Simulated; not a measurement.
# Si3N4: field gradients as cell or settings change, part 2 of 4

More tests of how the quadrupolar parameters of Si3N4 respond to changes of cell, atoms or settings. The cell is a structure deposited in the COD. Planned: ions relaxed at fixed cell; a check of ecutwfc; functional r2SCAN at the relaxed positions; z stretched by -3 %, ions relaxed.

DFT, PBE, plane-wave PAW, default files, scalar-relativistic, frozen cores, as far as a step names no other. The steps go on from the part before.

## Step 3: Trying other settings (basis.ecutwfc = 36.7 Ry)

The input, input.yaml:

```yaml
crystal:
  lattice:
    - [7.595, 0.0, 0.0]
    - [-3.7975, 6.5774629417, 0.0]
    - [0.0, 0.0, 2.9023]
  atoms:
    - { symbol: Si, position: [0.7687, 0.1744, 0.25] }
    - { symbol: Si, position: [0.5943, 0.7687, 0.75] }
    - { symbol: Si, position: [0.8256, 0.5943, 0.25] }
    - { symbol: Si, position: [0.2313, 0.8256, 0.75] }
    - { symbol: Si, position: [0.4057, 0.2313, 0.25] }
    - { symbol: Si, position: [0.1744, 0.4057, 0.75] }
    - { symbol: "N", position: [0.0297, 0.3295, 0.265] }
    - { symbol: "N", position: [0.7002, 0.0297, 0.765] }
    - { symbol: "N", position: [0.6705, 0.7002, 0.265] }
    - { symbol: "N", position: [0.9703, 0.6705, 0.765] }
    - { symbol: "N", position: [0.2998, 0.9703, 0.265] }
    - { symbol: "N", position: [0.3295, 0.2998, 0.765] }
    - { symbol: "N", position: [0.3333333333, 0.6666666667, 0.2344] }
    - { symbol: "N", position: [0.6666666667, 0.3333333333, 0.7344] }
kpoints:
  mp_grid: { grid: [4, 4, 10] }
scf:
  occupations: { method: fermi_dirac, width: 0.02 }
hamiltonian:
  xc: pbe
  pseudopotentials: { kind: paw, frozen_core: stored }
output:
  forces: true
  stress: true
  populations: true
  efg: { quadrupole_moments_barn: { "N": 0.02044 } }
basis:
  ecutwfc: "36.7 Ry"
```

Launch:

```sh
dft run input.yaml --threads 4 --pin off --max-ram 8192MiB --backend cpu --events-out ev --progress --plain --runs-dir out
```

What it wrote:

```text
Warning: RAYON_NUM_THREADS=4 ignored (pool sized by the plan → 4); use --threads N
Engine: dft, x86_64-unknown-linux-gnu
Pseudopotentials: kind: paw
Pseudopotential: Si, paw, valence charge 4, recommended cutoff 420 eV (normal), Si.paw
Pseudopotential: N, paw, valence charge 5, recommended cutoff 420 eV (normal), N.paw
Functional definition: PBE
  parameter kappa = 0.804
  parameter beta = 0.06672455060314922
  exchange = pbe_x(kappa = kappa, mu = beta*pi^2/3)
  correlation = pbe_c(beta = beta)
Crystal: 14 atoms, lattice volume = 144.987 Å³
Basis set: ecut = 499.3289376138798 eV, 3665 PW (Γ), exchange–correlation on 120×120×48 points (8 copies of the dense FFT grid, shifted against one another)
Bands: 46, of which v1, the nominal top of the filled ones, is band 32 counted from 1 (31 counted from 0)
Symmetry: 6 space group operations
Space group: P63 (ITA 173), of the structure as read, at distance tolerance 5.3e-5 Å
k-points: 24 of 160 (time reversal used)
Non-local potential: Si, projectors of the file, l = 0: 2, l = 1: 2, l = 2: 2
Non-local potential: N, projectors of the file, l = 0: 2, l = 1: 2, l = 2: 1
PAW form: soft (Blöchl's): semilocal exchange-correlation on the pseudo side does not see the compensation charge
PAW one-centre angular grid: Si, 110 points (default); XC on 64 Gauss nodes
PAW one-centre angular grid: N, 110 points (default); XC on 64 Gauss nodes
Initial density: superposition of atomic densities (neutral atoms: chi_scale 0, normalization atom), corrected by the library's trained network
Initial wavefunctions: pseudopotential atomic-orbital guess
Functional: x = pbe(κ = 0.804, μ = 0.2195149727645171), c = pbe(β = 0.06672455060314922)
SCF iter   1: F=—  HF=-6891.794975 eV  |F-HF|=—  |Δ(HF+E_count)|=         —  Δρ=5.84e-3  dr2=3.50e-2  ethr=1.77e-3  ⟨swp⟩=7.2  Hψ=5539  notcnv=0  defer=22
preconditioner: auto → Resta (q_TF=auto, 2.381 Å⁻¹)  ε∞=4.6  [insulator: Δε(μ)=1.468 eV  Ē_g=13.040 eV  σ=0.020 eV  W_gap=1.00  n_scr=32 (ndim 8)  ℏωp=24.7 eV  f_vac=0.035  D(μ)=0.00/eV (n_scr^D=0)  ε∞_Penn≈4.6]
SCF iter   2: F=—  HF=-6891.790817 eV  |F-HF|=—  |Δ(HF+E_count)|=   4.16e-3  Δρ=3.04e-3  dr2=9.30e-3  ethr=5.48e-5  ⟨swp⟩=2.2  Hψ=1959  notcnv=0  defer=204
SCF iter   3: F=—  HF=-6891.790907 eV  |F-HF|=—  |Δ(HF+E_count)|=   9.03e-5  Δρ=9.01e-4  dr2=1.11e-3  ethr=1.45e-5  ⟨swp⟩=3.0  Hψ=1694  notcnv=0  defer=204
SCF iter   4: F=—  HF=-6891.790842 eV  |F-HF|=—  |Δ(HF+E_count)|=   6.53e-5  Δρ=3.06e-4  dr2=1.62e-4  ethr=1.74e-6  ⟨swp⟩=2.0  Hψ=1518  notcnv=0  defer=204
SCF iter   5: F=—  HF=-6891.790829 eV  |F-HF|=—  |Δ(HF+E_count)|=   1.29e-5  Δρ=1.39e-4  dr2=3.37e-5  ethr=2.54e-7  ⟨swp⟩=2.2  Hψ=1466  notcnv=0  defer=204
SCF iter   6: F=—  HF=-6891.790932 eV  |F-HF|=—  |Δ(HF+E_count)|=   1.03e-4  Δρ=3.72e-5  dr2=4.58e-6  ethr=5.26e-8  ⟨swp⟩=2.4  Hψ=1437  notcnv=0  defer=204
SCF iter   7: F=—  HF=-6891.790936 eV  |F-HF|=—  |Δ(HF+E_count)|=   4.17e-6  Δρ=1.04e-5  dr2=4.01e-7  ethr=7.16e-9  ⟨swp⟩=2.2  Hψ=1462  notcnv=0  defer=204
SCF iter   8: F=-6891.790937 eV  HF=-6891.790937 eV  |F-HF|=1.64e-8  |Δ(HF+E_count)|=   7.21e-7  Δρ=1.78e-6  dr2=6.45e-9  ethr=1.56e-10  ⟨swp⟩=13.5  Hψ=6062  notcnv=0
SCF 1 converged in 8 iterations: F = -6891.790937 eV  dr2 = 6.45e-9
SCF converged after 8 iterations
Free energy (F): -6891.790937 eV
Harris-Foulkes:  -6891.790937 eV  (|F-HF|=1.64e-8)
Internal energy: -6891.790937 eV  (E = F + TS)
E sigma→0 (E₀):  -6891.790937 eV
Fermi energy:    9.491191 eV
--- Per-component energies (eV) ---
  E_band       = 97.717784
  E_kinetic    = 1330.428953
  E_local      = -2019.163295  (includes V_loc(G=0)·N_el)
  E_nonlocal   = 507.805473
  E_hartree    = 676.780549
  E_xc         = -821.019456
  E_vxc        = -904.638749  (∫ρ·V_xc dr)
  E_paw        = -4096.692635  (= ΣΔE_a)
  E_vpaw       = -170.276965  (= ΣTr[D̂ρ^β])
  E_aug_tail   = 0.000159  (compensation charges beyond the density's cutoff)
  E_ewald      = -2469.930686
  E_smearing   = -0.000000  (= −TS)
  E_closure    = -0.000000  (closes the sum)
  Σ components = -6891.790937   (vs F -6891.790937, Δ=0.00e0)
--- Forces (eV/Å), atoms counted from 1 ---
  atom   1  Si    -1.29580604     1.36161701     1.44643688
  atom   2  Si    -1.82709794    -0.44139244     1.44643688
  atom   3  Si    -0.53129191    -1.80300945     1.44643688
  atom   4  Si     1.29580604    -1.36161701     1.44643688
  atom   5  Si     1.82709794     0.44139244     1.44643688
  atom   6  Si     0.53129191     1.80300945     1.44643688
  atom   7  N     -1.60361552    -1.57447420    -1.05079095
  atom   8  N      0.56172689    -2.17600888    -1.05079095
  atom   9  N      2.16534241    -0.60153468    -1.05079095
  atom  10  N      1.60361552     1.57447420    -1.05079095
  atom  11  N     -0.56172689     2.17600888    -1.05079095
  atom  12  N     -2.16534241     0.60153468    -1.05079095
  atom  13  N     -0.00000000     0.00000000    -1.18695136
  atom  14  N      0.00000000    -0.00000000    -1.18695136
  max |Σ_I F_I| component: 2.71e-5 eV/Å
--- Stress (GPa, compression-positive) ---
       11.496196       0.000002       0.000000
       -0.000002      11.496196       0.000000
        0.000000      -0.000000     -29.681224
  P = ⅓ Tr σ = -2.2296 GPa (-22.296 kbar)
--- PAW observables at the nuclei: V_zz in 10²¹ V/m², potentials from the cell's mean, atoms counted from 1 ---
  atom   1  Si V_zz =    +5.499457   η = 0.4250   by run symmetry: allowed
            electrostatic potential = -1359.266718 V   contact ρ = none
  atom   2  Si V_zz =    +5.499457   η = 0.4250   by run symmetry: allowed
            electrostatic potential = -1359.266718 V   contact ρ = none
  atom   3  Si V_zz =    +5.499457   η = 0.4250   by run symmetry: allowed
            electrostatic potential = -1359.266718 V   contact ρ = none
  atom   4  Si V_zz =    +5.499457   η = 0.4250   by run symmetry: allowed
            electrostatic potential = -1359.266718 V   contact ρ = none
  atom   5  Si V_zz =    +5.499457   η = 0.4250   by run symmetry: allowed
            electrostatic potential = -1359.266718 V   contact ρ = none
  atom   6  Si V_zz =    +5.499457   η = 0.4250   by run symmetry: allowed
            electrostatic potential = -1359.266718 V   contact ρ = none
  atom   7  N  V_zz =    -4.927520   η = 0.3274   by run symmetry: allowed   C_q = -2.4354 MHz
            electrostatic potential = -516.337007 V   contact ρ = none
  atom   8  N  V_zz =    -4.927520   η = 0.3274   by run symmetry: allowed   C_q = -2.4354 MHz
            electrostatic potential = -516.337007 V   contact ρ = none
  atom   9  N  V_zz =    -4.927520   η = 0.3274   by run symmetry: allowed   C_q = -2.4354 MHz
            electrostatic potential = -516.337007 V   contact ρ = none
  atom  10  N  V_zz =    -4.927520   η = 0.3274   by run symmetry: allowed   C_q = -2.4354 MHz
            electrostatic potential = -516.337007 V   contact ρ = none
  atom  11  N  V_zz =    -4.927520   η = 0.3274   by run symmetry: allowed   C_q = -2.4354 MHz
            electrostatic potential = -516.337007 V   contact ρ = none
  atom  12  N  V_zz =    -4.927520   η = 0.3274   by run symmetry: allowed   C_q = -2.4354 MHz
            electrostatic potential = -516.337007 V   contact ρ = none
  atom  13  N  V_zz =    +4.954716   η = 0.0000   by run symmetry: allowed   C_q = +2.4488 MHz
            electrostatic potential = -516.268007 V   contact ρ = none
  atom  14  N  V_zz =    +4.954716   η = 0.0000   by run symmetry: allowed   C_q = +2.4488 MHz
            electrostatic potential = -516.268007 V   contact ρ = none
--- Band table (eV; the first three rows and the last of 24) ---
  k-point 0: bands = ["-9.6379", "-8.3585", "-8.3585", "-7.5727", "-7.5727", "-6.9007", "-5.3919", "-4.9358", "0.5239", "0.5239", "0.6636", "1.7863", "1.7863", "3.5850", "3.6136", "3.6136", "3.8561", "4.5532", "4.5532", "4.9875", "4.9875", "4.9975", "5.2251", "5.2251", "5.7378", "7.8641", "8.0348", "8.0385", "8.0385", "8.1463", "8.6287", "8.6287", "10.5377", "10.7391", "13.2743", "13.2743", "13.5371", "13.5371", "13.8279", "13.9859", "15.3340", "15.3340", "16.4071", "16.4071", "17.1543", "17.5863"]
  k-point 1: bands = ["-9.5111", "-8.2520", "-8.2478", "-7.4824", "-7.4762", "-6.8115", "-5.3176", "-4.8379", "0.5332", "0.5871", "0.7119", "1.7791", "1.8213", "3.2790", "3.4855", "3.6205", "3.6675", "4.2126", "4.3128", "4.4079", "4.5212", "4.6044", "5.2893", "5.3227", "5.4692", "7.1480", "7.2126", "8.0017", "8.0128", "8.1427", "8.6764", "8.7008", "11.5757", "11.6252", "13.7758", "13.8075", "13.9471", "13.9529", "14.2557", "14.4260", "14.9129", "15.0631", "15.5425", "15.6682", "17.1215", "17.3944"]
  k-point 2: bands = ["-9.1389", "-7.9427", "-7.9333", "-7.2269", "-7.2134", "-6.5874", "-5.1015", "-4.5621", "0.4774", "0.6164", "0.6939", "1.5859", "1.7162", "2.2841", "2.8297", "3.0412", "3.2265", "3.5908", "3.6471", "3.8962", "4.3060", "4.4030", "4.6935", "5.5931", "5.6167", "5.7093", "6.3196", "7.8903", "7.8997", "8.1458", "8.7606", "8.7745", "13.1249", "13.2126", "13.2942", "13.4566", "13.5148", "13.6120", "14.8728", "15.2472", "15.2687", "15.4316", "15.5426", "15.8298", "16.6797", "17.1471"]
  k-point 23: bands = ["-6.9377", "-6.9377", "-6.6980", "-6.6980", "-6.6569", "-6.6569", "-3.8514", "-3.8514", "-1.1212", "-1.1212", "-0.1073", "-0.1073", "0.2535", "0.2535", "1.9487", "1.9487", "2.5220", "2.5220", "3.2519", "3.2519", "3.6614", "3.6614", "5.8680", "5.8680", "6.2774", "6.2774", "6.5232", "6.5232", "8.2521", "8.2521", "8.4305", "8.4305", "10.7866", "10.7866", "11.2270", "11.2270", "14.5105", "14.5105", "14.7535", "14.7535", "15.3651", "15.3651", "15.6725", "15.6725", "16.5928", "16.5928"]
--- Löwdin populations: 14 sites ---
  site symbol       q [e]
     0     Si      2.6312
     1     Si      2.6312
     2     Si      2.6312
     3     Si      2.6312
     4     Si      2.6312
     5     Si      2.6312
     6      N      5.9252
     7      N      5.9252
     8      N      5.9252
     9      N      5.9252
    10      N      5.9252
    11      N      5.9252
    12      N      5.8633
    13      N      5.8633
  spilling = 0.014604 (of n_electrons = 64.000000)
```

Wall time 3.2 s (4 threads of Intel Xeon 6975P-C (Granite Rapids), shared host); peak memory 0.61 GiB.

State: gap on the mesh 1.42 eV, largest force 2.481 eV/Å, pressure -2.2 GPa.

Against step 1 (V_zz in 10²¹ V/m²):

```csv
site,atoms,"V_zz, PBE, rigid cores","V_zz, ecutwfc 36.7 Ry","η, PBE, rigid cores","η, ecutwfc 36.7 Ry"
Si,"1, 2, 3, …",5.50,5.50,0.43,0.42
N7,"7, 8, 9, …",-4.91,-4.93,0.33,0.33
N13,"13, 14",4.94,4.95,0.00,0.00
```

The sizes of the gradients above 0.15 moved by 0.3 % in the median, 0.3 % at the site that moves most (small gradients counted from 0.15; N7, -4.913 to -4.928). The free energy moved by -2.4 meV/atom.

[end of part 2 of 4]
